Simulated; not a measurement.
# SiAsH (singlet): PBE, BLYP, r2SCAN, B97M-V, PBE0, B3LYP, wB97M-V, B2PLYP over vertical spin and charge gaps, def2-QZVPP

Aim: run SiAsH (singlet) with these functionals over vertical spin and charge gaps, and hold them against the top wave-function level at the same points.

Program: an electronic-structure code, Gaussian basis. Level of theory: def2-QZVPP, all electrons in the functionals, frozen cores in the correlation of double hybrids and RPA. These are calculated values, not measurements.

To be run: PBE, BLYP, r2SCAN, B97M-V, PBE0, B3LYP, wB97M-V, B2PLYP, at charge 0, singlet; charge 0, triplet; charge 1, doublet.

6 further runs of the same task are left out: 6 set aside as unsound or not needed.

## Step 1: The geometry

The geometry is a PBE0/def2-TZVP stationary point (not a proven minimum). No spin-orbit coupling is included. The filled d shell of As may be among the frozen orbitals whatever the setting's name suggests; the logs give the count.

3 atoms, charge 0, spin multiplicity 1.

Atoms are counted from 1 here; the program's logs count them from 0.

Bond lengths: Si1–As2 2.042 Å, Si1–H3 1.485 Å. Angles: As2–Si1–H3 180.0°.

No dispersion term is added; B97M-V, wB97M-V hold VV10 nonlocal correlation. B3LYP takes the VWN-RPA correlation.

The geometry shown and the zero of energy belong to the point charge 0, singlet. The yardstick, RCCSD(T), and other wave-function levels (R restricted, U unrestricted, valence and pair active spaces) come from earlier runs.

## Step 2: PBE, charge 0, singlet

The input, in.yaml:

```yaml
crystal:
  periodic: [false, false, false]
  atoms:
    - {symbol: Si, position_ang: [0.000000, 0.000000, 0.185667]}
    - {symbol: As, position_ang: [0.000000, 0.000000, -1.856233]}
    - {symbol: H, position_ang: [0.000000, 0.000000, 1.670567]}
basis:
  gaussian: {orbitals: "def2-QZVPP.json"}
magnetization: {spin_polarized: true, initial_magnetization: 0}
hamiltonian: {xc: {name: PBE}}
output: {orbitals: {seedname: orbitals}}
```

Started as:

```sh
> dft run in.yaml --threads 1 --pin off --events-out ev --progress --plain --max-ram 2393MiB
```

The log of the run:

```text
Functional definition: PBE
  name "PBE"
  cite "Perdew, Burke & Ernzerhof, Phys. Rev. Lett. 77, 3865 (1996) doi:10.1103/PhysRevLett.77.3865"
  parent pbe
  parameter kappa = 0.804
  parameter beta = 0.06672455060314922
  exchange = pbe_x(kappa = kappa, mu = beta*pi^2/3)
  correlation = pbe_c(beta = beta)
906 factors; their error is unknown
mean field evaluation 1: about -68720.8252 eV, gradient 1.8e1 eV
mean field evaluation 2: about -68717.4521 eV, gradient 2.7e1 eV
mean field evaluation 4: about -68722.2855 eV, gradient 4.0e0 eV
mean field evaluation 8: about -68722.3867 eV, gradient 1.0e-1 eV
mean field evaluation 16: about -68722.3821 eV, gradient 1.8e-5 eV
mean field -68722.38206267 eV, -2525.5009590993 hartree, gradient 1.8e-5 eV, S^2 0.000000; 1 other end points of the search recorded, 0 dependent functions left out
reference -68722.38209642 eV, -2525.5009603397 hartree; 24, 24 occupied and 165, 165 virtual orbitals, 906 factors
Total energy: -68722.38209642 eV, -2525.5009603397 hartree
```

Run time: 6 s. Hardware: 1 thread of Arm Neoverse V1, shared host.

From the report: ⟨S²⟩ of the determinant 0.000 (pure singlet: 0.00).

## Step 3: PBE, charge 0, triplet

in.yaml: that of step 2 with these lines changed.

```diff
@@ -8,3 +8,3 @@
   gaussian: {orbitals: "def2-QZVPP.json"}
-magnetization: {spin_polarized: true, initial_magnetization: 0}
+magnetization: {spin_polarized: true, initial_magnetization: 2}
 hamiltonian: {xc: {name: PBE}}
```

Same command.

The log of the run, cut to the lines that bear on the results:

```text
Functional definition: PBE
  name "PBE"
  cite "Perdew, Burke & Ernzerhof, Phys. Rev. Lett. 77, 3865 (1996) doi:10.1103/PhysRevLett.77.3865"
  parent pbe
[...]
906 factors; their error is unknown
[...]
mean field -68720.00141912 eV, -2525.4134720628 hartree, gradient 6.4e-5 eV, S^2 2.009300; 12 other end points of the search recorded, 0 dependent functions left out
reference -68720.00145470 eV, -2525.4134733702 hartree; 25, 23 occupied and 164, 166 virtual orbitals, 906 factors
Total energy: -68720.00145470 eV, -2525.4134733702 hartree
```

It took 34 s on 1 thread of Arm Neoverse V1, shared host; peak memory 0.42 GiB.

From the report: ⟨S²⟩ of the determinant 2.009 (pure triplet: 2.00).

From charge 0, singlet: +2.381 eV.

## Step 4: PBE, charge 1, doublet

in.yaml: that of step 3 with these lines changed.

```diff
@@ -8,3 +8,4 @@
   gaussian: {orbitals: "def2-QZVPP.json"}
-magnetization: {spin_polarized: true, initial_magnetization: 2}
+total_charge: 1
+magnetization: {spin_polarized: true, initial_magnetization: 1}
 hamiltonian: {xc: {name: PBE}}
```

Same command.

The log of the run:

```text
Functional definition: PBE
  name "PBE"
  cite "Perdew, Burke & Ernzerhof, Phys. Rev. Lett. 77, 3865 (1996) doi:10.1103/PhysRevLett.77.3865"
  parent pbe
  parameter kappa = 0.804
  parameter beta = 0.06672455060314922
  exchange = pbe_x(kappa = kappa, mu = beta*pi^2/3)
  correlation = pbe_c(beta = beta)
906 factors; their error is unknown
mean field evaluation 1: about -68711.3865 eV, gradient 2.0e1 eV
mean field evaluation 2: about -68710.8351 eV, gradient 2.3e1 eV
mean field evaluation 4: about -68713.2642 eV, gradient 5.1e0 eV
mean field evaluation 8: about -68713.4451 eV, gradient 7.9e-2 eV
mean field evaluation 16: about -68713.4451 eV, gradient 2.7e-5 eV
mean field -68713.44513731 eV, -2525.1725331501 hartree, gradient 2.7e-5 eV, S^2 0.753335; 1 other end points of the search recorded, 0 dependent functions left out
reference -68713.44517607 eV, -2525.1725345746 hartree; 24, 23 occupied and 165, 166 virtual orbitals, 906 factors
Total energy: -68713.44517607 eV, -2525.1725345746 hartree
```

Wall time 8 s (1 thread of Arm Neoverse V1, shared host); peak memory 0.35 GiB.

From the report: ⟨S²⟩ of the determinant 0.753 (pure doublet: 0.75).

From charge 0, singlet: +8.937 eV.

## Step 5: BLYP, charge 0, singlet

in.yaml: that of step 4 with these lines changed.

```diff
@@ -8,5 +8,3 @@
   gaussian: {orbitals: "def2-QZVPP.json"}
-total_charge: 1
-magnetization: {spin_polarized: true, initial_magnetization: 1}
-hamiltonian: {xc: {name: PBE}}
-output: {orbitals: {seedname: orbitals}}
+magnetization: {spin_polarized: true, initial_magnetization: 0}
+hamiltonian: {xc: {name: BLYP}}
```

Same command.

The log of the run:

```text
Functional definition: BLYP
  name "BLYP"
  cite "Becke, Phys. Rev. A 38, 3098 (1988) doi:10.1103/PhysRevA.38.3098"
  cite "Lee, Yang & Parr, Phys. Rev. B 37, 785 (1988) doi:10.1103/PhysRevB.37.785"
  parameter beta = 0.0042
  parameter a = 0.04918
  parameter b = 0.132
  parameter c = 0.2533
  parameter d = 0.349
  exchange = b88_x(beta = beta)
  correlation = lyp_c(a = a, b = b, c = c, d = d)
906 factors; their error is unknown
mean field evaluation 1: about -68735.3744 eV, gradient 1.8e1 eV
mean field evaluation 2: about -68730.8631 eV, gradient 2.9e1 eV
mean field evaluation 4: about -68736.9509 eV, gradient 4.0e0 eV
mean field evaluation 8: about -68737.0483 eV, gradient 1.4e-1 eV
mean field evaluation 16: about -68737.0437 eV, gradient 2.0e-5 eV
mean field -68737.04368514 eV, -2526.0397637873 hartree, gradient 2.0e-5 eV, S^2 0.000000; 1 other end points of the search recorded, 0 dependent functions left out
reference -68737.04394935 eV, -2526.0397734969 hartree; 24, 24 occupied and 165, 165 virtual orbitals, 906 factors
Total energy: -68737.04394935 eV, -2526.0397734969 hartree
```

It took 5.5 s on 1 thread of Arm Neoverse V1, shared host.

From the report: ⟨S²⟩ of the determinant 0.000 (pure singlet: 0.00).

## Step 6: BLYP, charge 0, triplet

in.yaml: that of step 5 with these lines changed.

```diff
@@ -8,3 +8,3 @@
   gaussian: {orbitals: "def2-QZVPP.json"}
-magnetization: {spin_polarized: true, initial_magnetization: 0}
+magnetization: {spin_polarized: true, initial_magnetization: 2}
 hamiltonian: {xc: {name: BLYP}}
```

Same command.

The log of the run, cut to the lines that bear on the results:

```text
Functional definition: BLYP
  name "BLYP"
  cite "Becke, Phys. Rev. A 38, 3098 (1988) doi:10.1103/PhysRevA.38.3098"
  cite "Lee, Yang & Parr, Phys. Rev. B 37, 785 (1988) doi:10.1103/PhysRevB.37.785"
[...]
906 factors; their error is unknown
[...]
mean field -68734.55657753 eV, -2525.9483642683 hartree, gradient 1.1e-5 eV, S^2 2.006404; 9 other end points of the search recorded, 0 dependent functions left out
reference -68734.55684040 eV, -2525.9483739289 hartree; 25, 23 occupied and 164, 166 virtual orbitals, 906 factors
Total energy: -68734.55684040 eV, -2525.9483739289 hartree
```

Run time: 27 s. Hardware: 1 thread of Arm Neoverse V1, shared host; peak memory 0.42 GiB.

From the report: ⟨S²⟩ of the determinant 2.006 (pure triplet: 2.00).

From charge 0, singlet: +2.487 eV.

## Step 7: BLYP, charge 1, doublet

in.yaml: that of step 6 with these lines changed.

```diff
@@ -8,3 +8,4 @@
   gaussian: {orbitals: "def2-QZVPP.json"}
-magnetization: {spin_polarized: true, initial_magnetization: 2}
+total_charge: 1
+magnetization: {spin_polarized: true, initial_magnetization: 1}
 hamiltonian: {xc: {name: BLYP}}
```

Same command.

The log of the run:

```text
Functional definition: BLYP
  name "BLYP"
  cite "Becke, Phys. Rev. A 38, 3098 (1988) doi:10.1103/PhysRevA.38.3098"
  cite "Lee, Yang & Parr, Phys. Rev. B 37, 785 (1988) doi:10.1103/PhysRevB.37.785"
  parameter beta = 0.0042
  parameter a = 0.04918
  parameter b = 0.132
  parameter c = 0.2533
  parameter d = 0.349
  exchange = b88_x(beta = beta)
  correlation = lyp_c(a = a, b = b, c = c, d = d)
906 factors; their error is unknown
mean field evaluation 1: about -68726.0475 eV, gradient 2.0e1 eV
mean field evaluation 2: about -68725.0920 eV, gradient 2.5e1 eV
mean field evaluation 4: about -68728.0940 eV, gradient 4.9e0 eV
mean field evaluation 8: about -68728.2544 eV, gradient 7.9e-2 eV
mean field evaluation 16: about -68728.2545 eV, gradient 2.0e-5 eV
mean field -68728.25445423 eV, -2525.7167655088 hartree, gradient 1.9e-5 eV, S^2 0.752243; 1 other end points of the search recorded, 0 dependent functions left out
reference -68728.25472853 eV, -2525.7167755891 hartree; 24, 23 occupied and 165, 166 virtual orbitals, 906 factors
Total energy: -68728.25472853 eV, -2525.7167755891 hartree
```

It took 8.5 s on 1 thread of Arm Neoverse V1, shared host; peak memory 0.35 GiB.

From the report: ⟨S²⟩ of the determinant 0.752 (pure doublet: 0.75).

From charge 0, singlet: +8.789 eV.

## Step 8: r2SCAN, charge 0, singlet

in.yaml: that of step 7 with these lines changed.

```diff
@@ -8,4 +8,3 @@
   gaussian: {orbitals: "def2-QZVPP.json"}
-total_charge: 1
-magnetization: {spin_polarized: true, initial_magnetization: 1}
-hamiltonian: {xc: {name: BLYP}}
+magnetization: {spin_polarized: true, initial_magnetization: 0}
+hamiltonian: {xc: {name: r2SCAN}}
```

Launched as before.

The log of the run:

```text
Functional definition: r2SCAN
  name "r2SCAN"
  cite "Furness, Kaplan, Ning, Perdew & Sun, J. Phys. Chem. Lett. 11, 8208 (2020) doi:10.1021/acs.jpclett.0c02405"
  cite "Furness, Kaplan, Ning, Perdew & Sun, J. Phys. Chem. Lett. 11, 9248 (2020) doi:10.1021/acs.jpclett.0c03077"
  parent r2scan
  parameter k0 = 0.174
  parameter k1 = 0.065
  parameter a1 = 4.9479
  exchange = r2scan_x(k0 = k0, k1 = k1, a1 = a1)
  correlation = r2scan_c
906 factors; their error is unknown
mean field evaluation 1: about -68733.0186 eV, gradient 1.5e1 eV
mean field evaluation 2: about -68727.7935 eV, gradient 3.0e1 eV
mean field evaluation 4: about -68734.2828 eV, gradient 2.6e0 eV
mean field evaluation 8: about -68734.3205 eV, gradient 8.8e-2 eV
mean field evaluation 16: about -68733.6103 eV, gradient 3.8e0 eV
mean field -68734.32051953 eV, -2525.9396892968 hartree, gradient 5.8e-6 eV, S^2 0.000000; 2 other end points of the search recorded, 0 dependent functions left out
reference -68734.32053526 eV, -2525.9396898751 hartree; 24, 24 occupied and 165, 165 virtual orbitals, 906 factors
Total energy: -68734.32053526 eV, -2525.9396898751 hartree
```

It took 14 s on 1 thread of Arm Neoverse V1, shared host; peak memory 0.26 GiB.

From the report: ⟨S²⟩ of the determinant 0.000 (pure singlet: 0.00).

## Step 9: r2SCAN, charge 0, triplet

in.yaml: that of step 8 with these lines changed.

```diff
@@ -8,3 +8,3 @@
   gaussian: {orbitals: "def2-QZVPP.json"}
-magnetization: {spin_polarized: true, initial_magnetization: 0}
+magnetization: {spin_polarized: true, initial_magnetization: 2}
 hamiltonian: {xc: {name: r2SCAN}}
```

Same command.

The log of the run, cut to the lines that bear on the results:

```text
Functional definition: r2SCAN
  name "r2SCAN"
  cite "Furness, Kaplan, Ning, Perdew & Sun, J. Phys. Chem. Lett. 11, 8208 (2020) doi:10.1021/acs.jpclett.0c02405"
  cite "Furness, Kaplan, Ning, Perdew & Sun, J. Phys. Chem. Lett. 11, 9248 (2020) doi:10.1021/acs.jpclett.0c03077"
  parent r2scan
[...]
906 factors; their error is unknown
[...]
mean field -68732.10959115 eV, -2525.8584391775 hartree, gradient 5.5e-5 eV, S^2 2.019228; 10 other end points of the search recorded, 0 dependent functions left out
reference -68732.10960732 eV, -2525.8584397717 hartree; 25, 23 occupied and 164, 166 virtual orbitals, 906 factors
Total energy: -68732.10960732 eV, -2525.8584397717 hartree
```

Wall time 67 s (1 thread of Arm Neoverse V1, shared host); peak memory 0.48 GiB.

From the report: ⟨S²⟩ of the determinant 2.019 (pure triplet: 2.00).

From charge 0, singlet: +2.211 eV.

## Step 10: r2SCAN, charge 1, doublet

in.yaml: that of step 9 with these lines changed.

```diff
@@ -8,3 +8,4 @@
   gaussian: {orbitals: "def2-QZVPP.json"}
-magnetization: {spin_polarized: true, initial_magnetization: 2}
+total_charge: 1
+magnetization: {spin_polarized: true, initial_magnetization: 1}
 hamiltonian: {xc: {name: r2SCAN}}
```

Same command.

The log of the run, cut to the lines that bear on the results:

```text
Functional definition: r2SCAN
  name "r2SCAN"
  cite "Furness, Kaplan, Ning, Perdew & Sun, J. Phys. Chem. Lett. 11, 8208 (2020) doi:10.1021/acs.jpclett.0c02405"
  cite "Furness, Kaplan, Ning, Perdew & Sun, J. Phys. Chem. Lett. 11, 9248 (2020) doi:10.1021/acs.jpclett.0c03077"
  parent r2scan
[...]
906 factors; their error is unknown
[...]
mean field -68725.38974697 eV, -2525.6114894587 hartree, gradient 2.7e-5 eV, S^2 0.757638; 3 other end points of the search recorded, 0 dependent functions left out
reference -68725.38976325 eV, -2525.6114900571 hartree; 24, 23 occupied and 165, 166 virtual orbitals, 906 factors
Total energy: -68725.38976325 eV, -2525.6114900571 hartree
```

Run time: 20 s. Hardware: 1 thread of Arm Neoverse V1, shared host; peak memory 0.38 GiB.

From the report: ⟨S²⟩ of the determinant 0.758 (pure doublet: 0.75).

From charge 0, singlet: +8.931 eV.

## Step 11: B97M-V, charge 0, singlet

in.yaml: that of step 10 with these lines changed.

```diff
@@ -8,4 +8,3 @@
   gaussian: {orbitals: "def2-QZVPP.json"}
-total_charge: 1
-magnetization: {spin_polarized: true, initial_magnetization: 1}
-hamiltonian: {xc: {name: r2SCAN}}
+magnetization: {spin_polarized: true, initial_magnetization: 0}
+hamiltonian: {xc: {name: B97M-V}}
```

Same command.

The log of the run, cut to the lines that bear on the results:

```text
Functional definition: B97M-V
  name "B97M-V"
  cite "Mardirossian & Head-Gordon, J. Chem. Phys. 142, 074111 (2015) doi:10.1063/1.4907719"
  cite "Becke, J. Chem. Phys. 107, 8554 (1997) doi:10.1063/1.475007"
  cite "Vydrov & Van Voorhis, J. Chem. Phys. 133, 244103 (2010) doi:10.1063/1.3521275"
  # Of w^i u^j: cxij and so on, Table III.
[...]
  gx(w, u) = cx00 + cx01*u + cx02*u^2 + (cx10 + cx11*u)*w
  gss(w, u) = css00 + css02*u^2 + css10*w + (css32*w^3 + css42*w^4)*u^2
  gos(w, u) = cos00 + cos01*u + cos03*u^3 + cos10*w + cos32*w^3*u^2
[...]
      + integral(e_c_pw_mod_opposite_spin*gos(b97_w_opposite, b97_u_opposite)) + vv10(b, c)
906 factors; their error is unknown
[...]
mean field -68721.89959764 eV, -2525.4832288367 hartree, gradient 3.4e-5 eV, S^2 0.000000; 2 other end points of the search recorded, 0 dependent functions left out
reference -68721.89964696 eV, -2525.4832306490 hartree; 24, 24 occupied and 165, 165 virtual orbitals, 906 factors
Total energy: -68721.89964696 eV, -2525.4832306490 hartree
```

Wall time 22 s (1 thread of Arm Neoverse V1, shared host); peak memory 0.33 GiB.

From the report: ⟨S²⟩ of the determinant 0.000 (pure singlet: 0.00).

## Step 12: B97M-V, charge 0, triplet

in.yaml: that of step 11 with these lines changed.

```diff
@@ -8,3 +8,3 @@
   gaussian: {orbitals: "def2-QZVPP.json"}
-magnetization: {spin_polarized: true, initial_magnetization: 0}
+magnetization: {spin_polarized: true, initial_magnetization: 2}
 hamiltonian: {xc: {name: B97M-V}}
```

Same command.

The log of the run, cut to the lines that bear on the results:

```text
Functional definition: B97M-V
  name "B97M-V"
  cite "Mardirossian & Head-Gordon, J. Chem. Phys. 142, 074111 (2015) doi:10.1063/1.4907719"
  cite "Becke, J. Chem. Phys. 107, 8554 (1997) doi:10.1063/1.475007"
  cite "Vydrov & Van Voorhis, J. Chem. Phys. 133, 244103 (2010) doi:10.1063/1.3521275"
  # Of w^i u^j: cxij and so on, Table III.
[...]
  gx(w, u) = cx00 + cx01*u + cx02*u^2 + (cx10 + cx11*u)*w
  gss(w, u) = css00 + css02*u^2 + css10*w + (css32*w^3 + css42*w^4)*u^2
  gos(w, u) = cos00 + cos01*u + cos03*u^3 + cos10*w + cos32*w^3*u^2
[...]
      + integral(e_c_pw_mod_opposite_spin*gos(b97_w_opposite, b97_u_opposite)) + vv10(b, c)
906 factors; their error is unknown
[...]
mean field -68719.58510091 eV, -2525.3981726506 hartree, gradient 2.7e-5 eV, S^2 2.015259; 10 other end points of the search recorded, 0 dependent functions left out
reference -68719.58515307 eV, -2525.3981745677 hartree; 25, 23 occupied and 164, 166 virtual orbitals, 906 factors
Total energy: -68719.58515307 eV, -2525.3981745677 hartree
```

It took 2 min on 1 thread of Arm Neoverse V1, shared host; peak memory 0.55 GiB.

From the report: ⟨S²⟩ of the determinant 2.015 (pure triplet: 2.00).

From charge 0, singlet: +2.314 eV.

## Step 13: B97M-V, charge 1, doublet

in.yaml: that of step 12 with these lines changed.

```diff
@@ -8,3 +8,4 @@
   gaussian: {orbitals: "def2-QZVPP.json"}
-magnetization: {spin_polarized: true, initial_magnetization: 2}
+total_charge: 1
+magnetization: {spin_polarized: true, initial_magnetization: 1}
 hamiltonian: {xc: {name: B97M-V}}
```

Same command.

The log of the run, cut to the lines that bear on the results:

```text
Functional definition: B97M-V
  name "B97M-V"
  cite "Mardirossian & Head-Gordon, J. Chem. Phys. 142, 074111 (2015) doi:10.1063/1.4907719"
  cite "Becke, J. Chem. Phys. 107, 8554 (1997) doi:10.1063/1.475007"
  cite "Vydrov & Van Voorhis, J. Chem. Phys. 133, 244103 (2010) doi:10.1063/1.3521275"
  # Of w^i u^j: cxij and so on, Table III.
[...]
  gx(w, u) = cx00 + cx01*u + cx02*u^2 + (cx10 + cx11*u)*w
  gss(w, u) = css00 + css02*u^2 + css10*w + (css32*w^3 + css42*w^4)*u^2
  gos(w, u) = cos00 + cos01*u + cos03*u^3 + cos10*w + cos32*w^3*u^2
[...]
      + integral(e_c_pw_mod_opposite_spin*gos(b97_w_opposite, b97_u_opposite)) + vv10(b, c)
906 factors; their error is unknown
[...]
mean field -68713.04396707 eV, -2525.1577904157 hartree, gradient 4.3e-5 eV, S^2 0.754857; 3 other end points of the search recorded, 0 dependent functions left out
reference -68713.04402361 eV, -2525.1577924936 hartree; 24, 23 occupied and 165, 166 virtual orbitals, 906 factors
Total energy: -68713.04402361 eV, -2525.1577924936 hartree
```

Wall time 33 s (1 thread of Arm Neoverse V1, shared host); peak memory 0.45 GiB.

From the report: ⟨S²⟩ of the determinant 0.755 (pure doublet: 0.75).

From charge 0, singlet: +8.856 eV.

## Step 14: PBE0, charge 0, singlet

in.yaml: that of step 13 with these lines changed.

```diff
@@ -8,4 +8,4 @@
   gaussian: {orbitals: "def2-QZVPP.json"}
-total_charge: 1
-magnetization: {spin_polarized: true, initial_magnetization: 1}
-hamiltonian: {xc: {name: B97M-V}}
+magnetization: {spin_polarized: true, initial_magnetization: 0}
+hamiltonian: {xc: {name: PBE0}}
+output: {orbitals: {seedname: orbitals}}
```

The command is unchanged.

The log of the run:

```text
Functional definition: PBE0
  name "PBE0"
  cite "Adamo & Barone, J. Chem. Phys. 110, 6158 (1999) doi:10.1063/1.478522"
  cite "Perdew, Burke & Ernzerhof, Phys. Rev. Lett. 77, 3865 (1996) doi:10.1103/PhysRevLett.77.3865"
  parent pbe
  parameter a = 0.25
  parameter kappa = 0.804
  parameter beta = 0.06672455060314922
  exchange = (1 - a)*pbe_x(kappa = kappa, mu = beta*pi^2/3) + a*exact_x
  correlation = pbe_c(beta = beta)
995 factors; their error is unknown
mean field evaluation 1: about -68723.4520 eV, gradient 1.3e1 eV
mean field evaluation 2: about -68721.7604 eV, gradient 1.9e1 eV
mean field evaluation 4: about -68724.3594 eV, gradient 1.3e0 eV
mean field evaluation 8: about -68724.3670 eV, gradient 1.7e-2 eV
mean field evaluation 16: about -68724.5115 eV, gradient 3.8e-6 eV
mean field -68724.51150617 eV, -2525.5792147049 hartree, gradient 3.8e-6 eV, S^2 0.000000; 2 other end points of the search recorded, 0 dependent functions left out
reference -68724.51153164 eV, -2525.5792156408 hartree; 24, 24 occupied and 165, 165 virtual orbitals, 995 factors
Total energy: -68724.51153164 eV, -2525.5792156408 hartree
```

Run time: 11 s. Hardware: 1 thread of Arm Neoverse V1, shared host; peak memory 0.45 GiB.

From the report: ⟨S²⟩ of the determinant 0.000 (pure singlet: 0.00).

## Step 15: PBE0, charge 0, triplet

in.yaml: that of step 14 with these lines changed.

```diff
@@ -8,3 +8,3 @@
   gaussian: {orbitals: "def2-QZVPP.json"}
-magnetization: {spin_polarized: true, initial_magnetization: 0}
+magnetization: {spin_polarized: true, initial_magnetization: 2}
 hamiltonian: {xc: {name: PBE0}}
```

The command is unchanged.

The log of the run, cut to the lines that bear on the results:

```text
Functional definition: PBE0
  name "PBE0"
  cite "Adamo & Barone, J. Chem. Phys. 110, 6158 (1999) doi:10.1063/1.478522"
  cite "Perdew, Burke & Ernzerhof, Phys. Rev. Lett. 77, 3865 (1996) doi:10.1103/PhysRevLett.77.3865"
  parent pbe
[...]
995 factors; their error is unknown
[...]
mean field -68722.29264356 eV, -2525.4976730078 hartree, gradient 1.5e-5 eV, S^2 2.013166; 8 other end points of the search recorded, 0 dependent functions left out
reference -68722.29267051 eV, -2525.4976739981 hartree; 25, 23 occupied and 164, 166 virtual orbitals, 995 factors
Total energy: -68722.29267051 eV, -2525.4976739981 hartree
```

It took 40 s on 1 thread of Arm Neoverse V1, shared host; peak memory 0.48 GiB.

From the report: ⟨S²⟩ of the determinant 2.013 (pure triplet: 2.00).

From charge 0, singlet: +2.219 eV.

[end of part 1 of 2]
